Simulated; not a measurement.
**TiAl3: Y on an Al site**

Aim: make a Y on an Al site in a supercell of 8 atoms of TiAl3, relax it, and find its formation energy, moment and surroundings.

Method: DFT PBE, scalar-relativistic, plane waves, PAW.

1 further run of the same task is left out (set aside as unsound or not needed).

## 1. Starting point

It takes space group I4/mmm (No. 139, tetragonal). Conventional cell: a = 3.845 Å, b = 3.845 Å, c = 8.623 Å, α = 90.00°, β = 90.00°, γ = 90.00°. Ti (site symmetry 4/mmm) has 12 Al at 2.72 to 2.89 Å in its first shell of neighbours. Around Al (site symmetry 4/mmm) lie 4 Ti at 2.72 Å and 8 Al at 2.89 Å. Around Al (site symmetry -4m2) lie 8 Al at 2.72 to 2.89 Å and 4 Ti at 2.89 Å.

As a file:

```xyz
4
Lattice="-1.9227 1.9227 4.3114 1.9227 -1.9227 4.3114 1.9227 1.9227 -4.3114" Properties=species:S:1:pos:R:3 pbc="T T T"
Ti    0.0000    0.0000    0.0000
Al    0.0000    0.0000    4.3114
Al    0.0000    1.9227    2.1557
Al    1.9227    0.0000    2.1557
```

It goes back to an entry of the Materials Project, which need not be the stable form.

This cell was relaxed beforehand with the same method: volume 15.94 Å³/atom, gap on the mesh none (metal).

## 2. Host supercell without the defect

File input.yaml:

```yaml
crystal:
  lattice:
    - [1.9226734293, -1.9226734293, 4.3114047964]
    - [1.9226734293, -1.9226734293, -4.3114047964]
    - [3.8453468587, 3.8453468587, 0.0]
  atoms:
    - { symbol: Ti, position: [0.0, 0.0, 0.0] }
    - { symbol: Ti, position: [0.5, 0.5, 0.5] }
    - { symbol: Al, position: [0.0, 0.0, 0.5] }
    - { symbol: Al, position: [0.5, 0.5, 0.0] }
    - { symbol: Al, position: [0.0, 0.5, 0.25] }
    - { symbol: Al, position: [0.5, 0.0, 0.75] }
    - { symbol: Al, position: [0.5, 0.0, 0.25] }
    - { symbol: Al, position: [0.0, 0.5, 0.75] }
basis:
  ecutwfc: 420
  xc_grid: 2
kpoints:
  mp_grid: { grid: [6, 6, 5], shift: [0.5, 0.5, 0.0] }
hamiltonian:
  xc: pbe
scf:
  occupations: { method: gaussian, width: 0.1 }
output:
  forces: true
  stress: true
  eigenvalues: true
  write_density: true
  write_potential: true
  elf: true
  volumetric_format: npy
```

The run is started by

```bash
dft run input.yaml --threads 4 --pin off --max-ram 10240MiB --backend cpu --events-out ev --progress --plain --runs-dir out
```

The log of the run, shortened:

```text
Warning: RAYON_NUM_THREADS=4 ignored (pool sized by the plan → 4); use --threads N
[...]
Pseudopotentials: kind: paw
Pseudopotential: Ti, paw, valence charge 12, recommended cutoff 420 eV (normal), Ti.paw
Pseudopotential: Al, paw, valence charge 3, recommended cutoff 420 eV (normal), Al.paw
Functional definition: PBE
[...]
Crystal: 8 atoms, lattice volume = 127.503 Å³
Basis set: ecut = 420 eV, 2525 PW (Γ), exchange–correlation on 72×72×80 points (8 copies of the dense FFT grid, shifted against one another)
Bands: 29, of which v1, the nominal top of the filled ones, is band 21 counted from 1 (20 counted from 0)
Symmetry: 16 space group operations
Space group: I4/mmm (ITA 139), of the structure as read, at distance tolerance 5.0e-5 Å
k-points: 36 of 180
[...]
SCF iter   1: F=—  HF=-8227.534628 eV  |F-HF|=—  |Δ(HF+E_count)|=         —  Δρ=3.32e-3  dr2=2.03e-2  ethr=1.77e-3  ⟨swp⟩=6.4  Hψ=5122  notcnv=0
[...]
SCF iter   6: F=-8227.531585 eV  HF=-8227.531585 eV  |F-HF|=1.78e-9  |Δ(HF+E_count)|=   4.83e-9  Δρ=3.45e-6  dr2=1.02e-8  ethr=2.38e-10  ⟨swp⟩=10.9  Hψ=6059  notcnv=0
[...]
SCF converged after 6 iterations
Free energy (F): -8227.531585 eV
[...]
E sigma→0 (E₀):  -8227.523255 eV
Entropy (-TS):   -0.016660 eV (-2.083 meV/atom)
Fermi energy:    9.476076 eV
[...]
--- Forces (eV/Å), atoms counted from 1 ---
  atom   1  Ti    -0.00000000     0.00000000     0.00000000
  atom   2  Ti    -0.00000000     0.00000000     0.00000000
  atom   3  Al    -0.00000000     0.00000000    -0.00000000
  atom   4  Al    -0.00000000     0.00000000    -0.00000000
  atom   5  Al     0.00000000    -0.00000000     0.00000000
  atom   6  Al     0.00000000     0.00000000     0.00000000
  atom   7  Al     0.00000000     0.00000000     0.00000000
  atom   8  Al     0.00000000     0.00000000     0.00000000
[...]
--- Stress (GPa, compression-positive) ---
       -0.045934       0.115305       0.000000
        0.115305      -0.045934       0.000000
       -0.000000      -0.000000      -0.035088
  P = ⅓ Tr σ = -0.0423 GPa (-0.423 kbar)
--- Band table (eV; the first three rows and the last of 36) ---
[...]
```

It took 5 s on 4 threads of Intel Xeon at 2.50GHz (Skylake/Cascade Lake), shared host; peak memory 0.52 GiB.

Density in a lattice plane of the grid's cell (edges 5.10 and 5.44 Å, at 0.000 of the third edge), which holds Ti and Al.

Ten even steps from ' ' (0.06 e/Å³) to '@' (10.21 e/Å³):
```
%%##==..                              ..==##
==--..                                  ..--
..                                          
                                            
                                            
                                            
                                            
                                            
                                            
                                            
                                            
                                            
                                            
                                            
                                            
                                            
..                                          
==--..                                  ..--
%%##==..                              ..==##
@@@@++::                              ::++@@
```
Columns run along the first of these edges and rows up along the second, over one cell in 22 and 20 even steps from the bottom left corner. Atoms in the plane (fractional): Ti at (0.00, 0.00), Al at (0.00, 0.50), Al at (0.50, 0.75), Al at (0.50, 0.25).

ELF in the same plane.

Ten even steps from ' ' (0.00) to '@' (0.71):
```
--++%%**::::++##@@@@@@@@@@@@@@##++::::**%%++
@@%%##--..--**%%@@%%##**##%%@@%%**--..--##%%
**++--..::==##%%##==......==##%%##==::..--++
::::::--==##%%%%++..  ..  ..++%%%%##==--::::
++++++**##%%@@%%--  ::--::  --%%@@%%##**++++
%%%%%%%%%%%%@@%%==..  ..  ..==%%@@%%%%%%%%%%
**##%%@@@@%%%%%%**--......--**%%%%%%@@@@%%##
..::==##%%%%########******########%%%%##==::
::....==##########%%@@@@@@%%##########==....
==::  --**##**####%%@@@@@@%%####**##**--  ::
::....==##########%%@@@@@@%%##########==....
..::==##%%%%########******########%%%%##==::
**##%%@@@@%%%%%%**--......--**%%%%%%@@@@%%##
%%%%%%%%%%%%@@%%==..  ..  ..==%%@@%%%%%%%%%%
++++++**##%%@@%%--  ::--::  --%%@@%%##**++++
::::::--==##%%%%++..  ..  ..++%%%%##==--::::
**++--..::==##%%##==......==##%%##==::..--++
@@%%##--..--**%%@@%%##**##%%@@%%**--..--##%%
--++%%**::::++##@@@@@@@@@@@@@@##++::::**%%++
  ::####--::==##@@@@@@@@@@@@@@##==::--####::
```
Columns run along the first of these edges and rows up along the second, over one cell in 22 and 20 even steps from the bottom left corner. Atoms in the plane (fractional): Ti at (0.00, 0.00), Al at (0.00, 0.50), Al at (0.50, 0.75), Al at (0.50, 0.25).

Both are smooth fields of the valence electrons: close to the nuclei they are not physical.

Outside the cores ELF peaks at 0.71 on the Al–Al line, 1.4 Å from Al; 0.70 beside Al, off the lines to its neighbours, 1.1 Å from Al.

The supercell's rows, in vectors of the relaxed cell: 0 1 0; -1 0 0; 1 1 2.

## 3. The defect cell

The atom at (0.000, 0.000, 0.500) of the supercell is replaced. The other atoms start on their ideal sites. 

(Part 1 of 2 ends here.)
